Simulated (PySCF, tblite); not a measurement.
# C11H27ClS2Si2: NMR shifts

Wanted: NMR shifts for C11H27ClS2Si2 (`CCCCS[Si](C)(C)[Si@@](C)(Cl)SCCCC`).

Programs: tblite 0.8.0 and PySCF 2.14.0, with routines of our own; each step states its level. All values are computed. Atoms count from 0.

**What was measured.**

U. Herzog, Habilitationsschrift, TU Bergakademie Freiberg, 2002/2003 reports, for a solution: 29Si shift of Si8 against TMS 23.1 ppm; 29Si shift of Si5 against TMS -1.2 ppm.

How close the calculation comes is told below.

## Step 1: The system as given

43 atoms, charge 0, multiplicity 1; geometry from: force field, distance geometry or constructed start.

## Step 2: Optimising the geometry with GFN2-xTB

The job: settings as JSON, then the geometry in Å.

```
{"job": {"kind": "relax", "xc": "GFN2-xTB", "basis": "xTB"}, "charge": 0, "multiplicity": 1}
C     -6.866900     1.546900     0.760500
C     -6.123400     0.410900     0.087300
C     -4.756500     0.865700    -0.437800
C     -4.020400    -0.283100    -1.114800
S     -2.409500     0.258100    -1.744600
Si    -0.968700    -0.282400    -0.230400
C     -1.520100     0.381800     1.405400
C     -0.820200    -2.127700    -0.212700
Si     1.124000     0.615800    -0.733100
C      1.619200     0.112400    -2.432500
Cl     1.060100     2.662800    -0.614900
S      2.585100    -0.101800     0.676000
C      4.097500     0.815800     0.253200
C      5.296800     0.386000     1.102100
C      5.783700    -1.027900     0.807700
C      7.028600    -1.367600     1.621900
H     -7.055300     2.366200     0.056300
H     -6.306500     1.945400     1.608100
H     -7.839600     1.199800     1.137900
H     -6.724400     0.010500    -0.724400
H     -5.982800    -0.398900     0.820100
H     -4.172800     1.276400     0.390500
H     -4.911300     1.686900    -1.151900
H     -3.903400    -1.134500    -0.421600
H     -4.602400    -0.648300    -1.960700
H     -2.474400    -0.071700     1.720300
H     -1.661100     1.467300     1.377300
H     -0.788400     0.163900     2.194200
H     -1.784100    -2.598200     0.018500
H     -0.102400    -2.467000     0.541500
H     -0.492100    -2.514500    -1.186300
H      0.899300     0.458800    -3.182500
H      2.595200     0.531700    -2.708100
H      1.698000    -0.976700    -2.521800
H      3.921000     1.884700     0.406500
H      4.335000     0.672000    -0.814700
H      5.052100     0.486700     2.166400
H      6.117400     1.089800     0.905700
H      5.009700    -1.772100     1.041600
H      6.010200    -1.127300    -0.258800
H      6.828300    -1.310000     2.693500
H      7.372400    -2.390600     1.393200
H      7.853800    -0.679300     1.376400
```

Launch:

```sh
> OMP_NUM_THREADS=4 python large_run.py task.json out
```

One launch serves the whole session: the jobs run in the order shown.

The log of the run:

```text
step      E/eV     max force
  0   -1412.17214    1.671
  1   -1412.30936    0.412
  2   -1412.33156    0.252
  3   -1412.34708    0.226
  4   -1412.36002    0.275
  5   -1412.37243    0.231
  6   -1412.38258    0.198
  7   -1412.38965    0.188
  8   -1412.39430    0.157
  9   -1412.39855    0.146
 10   -1412.40305    0.134
 11   -1412.40691    0.104
 12   -1412.40987    0.093
 13   -1412.41127    0.083
 14   -1412.41522    0.094
 15   -1412.41635    0.095
 16   -1412.41941    0.119
 17   -1412.42153    0.112
 18   -1412.42440    0.127
 19   -1412.42707    0.155
 20   -1412.42983    0.113
 21   -1412.43216    0.104
 22   -1412.43459    0.097
 23   -1412.43748    0.125
 24   -1412.44074    0.131
 25   -1412.44384    0.104
 26   -1412.44650    0.084
 27   -1412.44875    0.087
 28   -1412.45044    0.085
 29   -1412.45142    0.045
 30   -1412.45195    0.037
 31   -1412.45238    0.036
 32   -1412.45287    0.048
 33   -1412.45336    0.043
 34   -1412.45377    0.034
 35   -1412.45413    0.040
 36   -1412.45454    0.039
 37   -1412.45503    0.049
 38   -1412.45553    0.046
 39   -1412.45601    0.053
 40   -1412.45648    0.054
 41   -1412.45699    0.039
 42   -1412.45750    0.037
 43   -1412.45787    0.032
 44   -1412.45811    0.030
 45   -1412.45829    0.023
 46   -1412.45844    0.020
```

The steps of the relaxation:

```
step  energy from step 0 (eV)  largest force (eV/Å)
   0                   0.0000                1.6705
   1                  -0.1372                0.4120
   2                  -0.1594                0.2519
   3                  -0.1749                0.2260
   4                  -0.1879                0.2755
   5                  -0.2003                0.2314
   6                  -0.2104                0.1980
   7                  -0.2175                0.1870
   8                  -0.2222                0.1569
  11                  -0.2348                0.1041
  14                  -0.2431                0.0940
  17                  -0.2494                0.1122
  20                  -0.2577                0.1138
  23                  -0.2653                0.1254
  26                  -0.2744                0.0841
  29                  -0.2793                0.0444
  32                  -0.2807                0.0485
  35                  -0.2820                0.0401
  38                  -0.2834                0.0455
  42                  -0.2854                0.0362
  43                  -0.2857                0.0324
  44                  -0.2860                0.0308
  45                  -0.2862                0.0229
  46                  -0.2863                0.0199
```

Close pairs (by a distance rule), those that changed most:

```
   bond  before (Å)  after (Å)  change (Å)
 Si8–C9       1.840      1.910      +0.070
 Si5–C6       1.850      1.910      +0.060
 Si5–C7       1.851      1.908      +0.057
Si5–Si8       2.332      2.313      -0.019
  C3–S4       1.812      1.831      +0.019
Si8–S11       2.153      2.172      +0.019
C15–H41       1.103      1.087      -0.016
 C3–H23       1.104      1.089      -0.016
```

The final coordinates are the input of the step that follows.

## Step 3: Optimising the geometry at PBE0-D3(BJ)/def2-SVP

The job: settings as JSON, then the geometry in Å.

```
{"job": {"xc": "PBE0", "basis": "def2-SVP", "d3": "d3bj", "grid": 1, "kind": "geom"}, "charge": 0, "multiplicity": 1}
C     -6.829459     1.524680     0.741514
C     -6.046425     0.399854     0.076451
C     -4.688674     0.884473    -0.428730
C     -3.904669    -0.236619    -1.089215
S     -2.293064     0.354322    -1.727644
Si    -0.935923    -0.256863    -0.145974
C     -1.566850     0.362261     1.547258
C     -0.861235    -2.163736    -0.128234
Si     1.111328     0.608532    -0.785592
C      1.687863     0.142244    -2.546296
Cl     1.234402     2.642209    -0.648091
S      2.537890    -0.222285     0.625719
C      4.016727     0.780485     0.212538
C      5.205659     0.398288     1.077518
C      5.710459    -1.010998     0.782195
C      6.946396    -1.348874     1.604714
H     -7.004911     2.333789     0.036570
H     -6.278231     1.924575     1.589505
H     -7.791318     1.163502     1.096953
H     -6.621355     0.001685    -0.762490
H     -5.897061    -0.413753     0.790755
H     -4.109826     1.289455     0.403437
H     -4.830181     1.689038    -1.152982
H     -3.716004    -1.053476    -0.394926
H     -4.440354    -0.624951    -1.955156
H     -2.507516    -0.105245     1.829951
H     -1.717016     1.439067     1.547642
H     -0.840299     0.131849     2.321075
H     -1.811808    -2.617250     0.141310
H     -0.117021    -2.504231     0.585087
H     -0.583037    -2.548202    -1.105963
H      0.945830     0.446662    -3.279162
H      2.629313     0.621135    -2.809616
H      1.824833    -0.932072    -2.640149
H      3.742269     1.823802     0.367268
H      4.242236     0.614405    -0.840769
H      4.922109     0.472245     2.129222
H      6.006677     1.119606     0.890986
H      4.913228    -1.722769     1.003164
H      5.946336    -1.091489    -0.281938
H      6.727054    -1.280017     2.667723
H      7.284947    -2.358659     1.387107
H      7.757394    -0.659742     1.377711
```

The log of the run:

```text
step   0  E = -2269.11891329  max force = 0.022225
step   1  E = -2269.12746001  max force = 0.005148
step   2  E = -2269.12790453  max force = 0.002700
step   3  E = -2269.12809907  max force = 0.000527
step   4  E = -2269.12820148  max force = 0.001193
step   5  E = -2269.12825894  max force = 0.001532
step   6  E = -2269.12830401  max force = 0.000986
step   7  E = -2269.12836281  max force = 0.000422
step   8  E = -2269.12840989  max force = 0.000932
step   9  E = -2269.12843866  max force = 0.001735
step  10  E = -2269.12841158  max force = 0.002326
step  11  E = -2269.12837031  max force = 0.001769
step  12  E = -2269.12842485  max force = 0.000907
step  13  E = -2269.12843635  max force = 0.000853
step  14  E = -2269.12846805  max force = 0.000601
step  15  E = -2269.12845390  max force = 0.000130
step  16  E = -2269.12847382  max force = 0.000246
optimisation converged
```

It took 8.9 min on 4 threads of Arm Neoverse V1, shared host; peak memory 3.2 GiB.

Relaxation path: (the energy doesn't fall at every step)

```
step  energy from step 0 (eV)  largest force component (eV/Å)
   0                   0.0000                          1.1429
   1                  -0.2326                          0.2647
   2                  -0.2447                          0.1388
   3                  -0.2500                          0.0271
   4                  -0.2527                          0.0613
   5                  -0.2543                          0.0788
   6                  -0.2555                          0.0507
   7                  -0.2571                          0.0217
   8                  -0.2584                          0.0479
   9                  -0.2592                          0.0892
  10                  -0.2585                          0.1196
  11                  -0.2573                          0.0910
  12                  -0.2588                          0.0466
  13                  -0.2591                          0.0439
  14                  -0.2600                          0.0309
  15                  -0.2596                          0.0067
  16                  -0.2602                          0.0126
```

Distances of close pairs at the start and the end, largest changes first:

```
    bond  before (Å)  after (Å)  change (Å)
Si8–Cl10       2.042      2.102      +0.060
  Si8–C9       1.910      1.869      -0.041
 Si8–S11       2.172      2.136      -0.036
  Si5–C6       1.910      1.878      -0.032
  Si5–C7       1.908      1.880      -0.029
 Si5–Si8       2.313      2.341      +0.029
  S4–Si5       2.172      2.154      -0.018
  C7–H29       1.086      1.102      +0.016
```

The next job starts from the end point, and lists it.

```
                         at the end point                value
  point group (found at 0.08 Å tolerance)                   C1
rotational constants (GHz, main isotopes)  0.695, 0.113, 0.109
                        dipole moment (D)                 1.35
```

## Step 4: NMR shifts: GIAO PBE0/pcSseg-2

The job: settings as JSON, then the geometry in Å.

```
{"job": {"kind": "nmr", "xc": "PBE0", "basis": "pcSseg-2", "pop": true}, "charge": 0, "multiplicity": 1}
C     -6.908215     1.361171     0.435240
C     -6.050986     0.196105    -0.032999
C     -4.672668     0.628183    -0.517520
C     -3.821261    -0.536987    -0.990144
S     -2.174968    -0.018161    -1.611623
Si    -0.927750    -0.317918     0.118295
C     -1.596157     0.549972     1.643706
C     -0.661241    -2.146275     0.464117
Si     1.057227     0.718581    -0.565562
C      1.315868     0.808767    -2.414618
Cl     1.012427     2.706220     0.116789
S      2.633123    -0.313345     0.441384
C      4.075925     0.742494     0.012293
C      5.294609     0.342713     0.826412
C      5.811926    -1.059628     0.536785
C      7.030039    -1.427720     1.367457
H     -7.068928     2.088813    -0.376145
H     -6.428383     1.899500     1.268243
H     -7.896956     1.024589     0.781756
H     -6.569830    -0.345510    -0.843758
H     -5.936095    -0.533883     0.788329
H     -4.143211     1.162948     0.288753
H     -4.773736     1.354905    -1.341674
H     -3.694391    -1.285814    -0.191300
H     -4.306048    -1.059044    -1.829964
H     -2.572050     0.138672     1.946464
H     -1.705317     1.627539     1.454040
H     -0.893688     0.416528     2.481917
H     -1.604457    -2.634755     0.757140
H      0.060552    -2.275113     1.286832
H     -0.268557    -2.659116    -0.425931
H      0.465877     1.328626    -2.882806
H      2.238910     1.354132    -2.662440
H      1.378569    -0.208850    -2.829477
H      3.797281     1.787483     0.213543
H      4.279444     0.640217    -1.065531
H      5.058907     0.440539     1.900590
H      6.091238     1.079398     0.618212
H      5.002426    -1.787867     0.716185
H      6.052556    -1.138717    -0.538390
H      6.801708    -1.396768     2.444936
H      7.388228    -2.441443     1.133228
H      7.864468    -0.730297     1.188608
```

With the program's defaults for keys left out, this is: GIAO PBE0/pcSseg-2 NMR shielding, non-relativistic, gas phase.

The log of the run:

```text
start: PBE on a coarse grid of 35132 points
cycle   1  E = -2269.6280719950  dE =  6.900e-01  |g| = 1.096e+00  |ddm| = 4.638e+00
cycle   2  E = -2269.1502474122  dE =  4.778e-01  |g| = 1.705e+00  |ddm| = 2.315e+00
cycle   3  E = -2269.9318472766  dE = -7.816e-01  |g| = 2.156e-01  |ddm| = 1.623e+00
cycle   4  E = -2269.9425857989  dE = -1.074e-02  |g| = 1.026e-01  |ddm| = 5.276e-01
cycle   5  E = -2269.9451510396  dE = -2.565e-03  |g| = 3.261e-02  |ddm| = 1.791e-01
cycle   6  E = -2269.9454095952  dE = -2.586e-04  |g| = 8.348e-03  |ddm| = 4.643e-02
final grid: 297493 points
cycle   7  E = -2270.2177120494  dE = -1.340e-02  |g| = 4.923e-02  |ddm| = 4.249e-01
cycle   8  E = -2270.2174484312  dE =  2.636e-04  |g| = 5.631e-02  |ddm| = 1.177e-01
cycle   9  E = -2270.2182803423  dE = -8.319e-04  |g| = 5.756e-03  |ddm| = 7.504e-02
cycle  10  E = -2270.2182818624  dE = -1.520e-06  |g| = 2.621e-03  |ddm| = 1.092e-02
cycle  11  E = -2270.2182871551  dE = -5.293e-06  |g| = 7.308e-04  |ddm| = 3.926e-03
cycle  12  E = -2270.2182840027  dE =  3.152e-06  |g| = 2.008e-04  |ddm| = 1.445e-03
cycle  13  E = -2270.2182842711  dE = -2.684e-07  |g| = 4.892e-05  |ddm| = 3.802e-04
converged SCF energy = -2270.2182842711

GIAO shielding tensors (ppm)
atom      isotropic    diamagn.    paramagn.     s11        s22        s33       span
  0 C      167.378     228.726     -61.347    155.519    160.493    186.123     30.603
  1 C      156.276     237.056     -80.780    144.035    152.876    171.918     27.883
  2 C      140.642     254.440    -113.798    113.047    132.826    176.052     63.005
  3 C      151.134     247.107     -95.973    126.239    152.207    174.955     48.717
  4 S      611.743    1067.177    -455.434    475.813    579.010    780.406    304.592
  5 Si     343.402     887.404    -544.003    286.124    363.706    380.374     94.250
  6 C      184.316     252.948     -68.632    175.402    186.051    191.496     16.094
  7 C      184.431     252.465     -68.034    171.262    187.937    194.094     22.832
  8 Si     309.348     886.989    -577.642    268.191    310.190    349.663     81.472
  9 C      179.447     252.572     -73.125    161.773    181.011    195.555     33.782
 10 Cl     915.509    1155.102    -239.593    779.328    949.937   1017.263    237.935
 11 S      586.958    1069.779    -482.821    506.084    552.928    701.862    195.778
 12 C      150.847     254.372    -103.525    132.409    156.744    163.387     30.978
 13 C      147.109     241.080     -93.971    134.201    143.122    164.004     29.803
 14 C      157.921     253.357     -95.436    143.739    161.453    168.570     24.832
 15 C      167.615     222.940     -55.326    156.283    160.029    186.532     30.249
 16 H       30.375      22.651       7.724     26.202     28.604     36.319     10.117
 17 H       30.398      26.251       4.147     25.889     29.713     35.592      9.703
 18 H       30.098      19.201      10.896     25.394     27.063     37.835     12.441
 19 H       30.046      25.403       4.643     24.687     30.344     35.106     10.420
 20 H       30.045      30.375      -0.330     25.024     31.112     34.000      8.976
 21 H       29.892      39.504      -9.611     24.080     30.572     35.026     10.946
 22 H       29.708      35.926      -6.217     24.817     31.234     33.073      8.256
 23 H       28.967      37.556      -8.589     22.668     31.200     33.032     10.364
 24 H       28.826      34.457      -5.632     21.754     29.113     35.609     13.855
 25 H       30.820      35.542      -4.722     26.089     29.565     36.807     10.717
 26 H       30.599      36.322      -5.724     26.442     29.729     35.625      9.183
 27 H       30.901      35.480      -4.579     26.229     29.125     37.348     11.118
 28 H       30.676      34.377      -3.701     25.578     29.714     36.737     11.159
 29 H       30.981      36.103      -5.122     26.027     29.725     37.191     11.164
 30 H       31.097      35.719      -4.622     27.408     28.757     37.125      9.717
 31 H       30.503      35.185      -4.682     25.720     29.766     36.024     10.304
 32 H       30.330      33.684      -3.354     25.591     29.608     35.789     10.198
 33 H       31.121      35.490      -4.369     27.423     28.663     37.275      9.852
 34 H       28.111      36.193      -8.082     20.112     31.188     33.034     12.922
 35 H       28.748      36.821      -8.073     22.204     30.042     33.998     11.794
 36 H       29.824      33.888      -4.064     24.809     30.891     33.772      8.963
 37 H       29.505      28.240       1.265     23.775     29.255     35.484     11.708
 38 H       29.337      38.426      -9.089     22.407     30.999     34.606     12.198
 39 H       30.187      32.278      -2.091     24.687     31.053     34.821     10.133
 40 H       30.417      23.793       6.623     25.971     29.000     36.278     10.307
 41 H       30.034      21.149       8.885     25.297     27.343     37.460     12.164
 42 H       30.407      19.141      11.266     26.055     28.315     36.852     10.797
```

It took 1.8 min on 4 threads of Arm Neoverse V1, shared host; peak memory 3.9 GiB.

Shifts follow as δ = σ(reference) − σ, with reference shieldings (ppm) from runs at the same level and on the same kind of geometry: 1H TMS 31.25, 13C TMS 184.1, 29Si TMS 341.3, 33S CS2 503, 35Cl HCl 941. The references are single molecules in the gas phase. Atoms listed in one row are averaged.

```
        atoms                               environment  σ (ppm)  δ (ppm)  measured
           C2                                   sp3 CH2    140.6     43.5         –
          C13                                   sp3 CH2    147.1     37.0         –
          C12                       sp3 CH2 bonded to S    150.8     33.3         –
           C3                       sp3 CH2 bonded to S    151.1     33.0         –
           C1                                   sp3 CH2    156.3     27.8         –
          C14                                   sp3 CH2    157.9     26.2         –
           C0                             methyl carbon    167.4     16.7         –
          C15                             methyl carbon    167.6     16.5         –
           C9                methyl carbon bonded to Si    179.4      4.7         –
           C6                methyl carbon bonded to Si    184.3     -0.2         –
           C7                methyl carbon bonded to Si    184.4     -0.3         –
          H34        hydrogen on an sp3 CH2 bonded to S    28.11     3.13         –
          H35        hydrogen on an sp3 CH2 bonded to S    28.75     2.50         –
          H24        hydrogen on an sp3 CH2 bonded to S    28.83     2.42         –
          H23        hydrogen on an sp3 CH2 bonded to S    28.97     2.28         –
          H38                    hydrogen on an sp3 CH2    29.34     1.91         –
          H37                    hydrogen on an sp3 CH2    29.50     1.74         –
          H22                    hydrogen on an sp3 CH2    29.71     1.54         –
          H36                    hydrogen on an sp3 CH2    29.82     1.42         –
          H21                    hydrogen on an sp3 CH2    29.89     1.35         –
          H20                    hydrogen on an sp3 CH2    30.05     1.20         –
          H19                    hydrogen on an sp3 CH2    30.05     1.20         –
          H39                    hydrogen on an sp3 CH2    30.19     1.06         –
H40, H41, H42               hydrogen on a methyl carbon    30.29     0.96         –
H16, H17, H18               hydrogen on a methyl carbon    30.29     0.95         –
H31, H32, H33  hydrogen on a methyl carbon bonded to Si    30.65     0.59         –
H25, H26, H27  hydrogen on a methyl carbon bonded to Si    30.77     0.47         –
H28, H29, H30  hydrogen on a methyl carbon bonded to Si    30.92     0.33         –
          S11                    sulfur bonded to C, Si      587      -84         –
           S4                    sulfur bonded to C, Si      612     -109         –
          Si8            silicon bonded to C, Cl, S, Si    309.3     31.9      23.1
          Si5              silicon bonded to 2 C, S, Si    343.4     -2.1      -1.2
         Cl10                     chlorine bonded to Si      916       25         –
```

Measured data from: solution; U. Herzog, Habilitationsschrift, TU Bergakademie Freiberg, 2002/2003, against TMS.

The run also stored atomic charges by several schemes (e):

```
atoms  Mulliken    IAO  Hirshfeld  ESP fit
   C0     -0.06  -0.42      -0.12    -0.35
   C1     -0.05  -0.25      -0.07     0.17
   C2     -0.03  -0.25      -0.08     0.04
   C3     -0.08  -0.32      -0.07    -0.06
   S4     -0.22  -0.20      -0.08    -0.37
  Si5      0.32   0.74       0.27     0.69
   C6     -0.27  -0.73      -0.22    -0.82
   C7     -0.23  -0.73      -0.22    -0.78
  Si8      0.33   0.72       0.26     0.19
   C9     -0.26  -0.73      -0.23    -0.71
 Cl10     -0.29  -0.35      -0.13    -0.17
  S11     -0.20  -0.19      -0.07    -0.25
  C12     -0.10  -0.32      -0.08    -0.17
  C13     -0.09  -0.25      -0.08    -0.17
  C14     -0.02  -0.25      -0.08     0.33
  C15     -0.07  -0.42      -0.12    -0.49
```

Mayer bond orders: C0–C1 0.98, C1–C2 0.94, C2–C3 0.90, C3–S4 0.87, S4–Si5 1.15, Si5–C6 0.91, Si5–C7 0.91, Si5–Si8 0.85, Si8–C9 0.91, Si8–Cl10 0.97, Si8–S11 1.15, S11–C12 0.90, C12–C13 0.91, C13–C14 0.96, C14–C15 0.97.

(Part 1 of 2 ends here.)
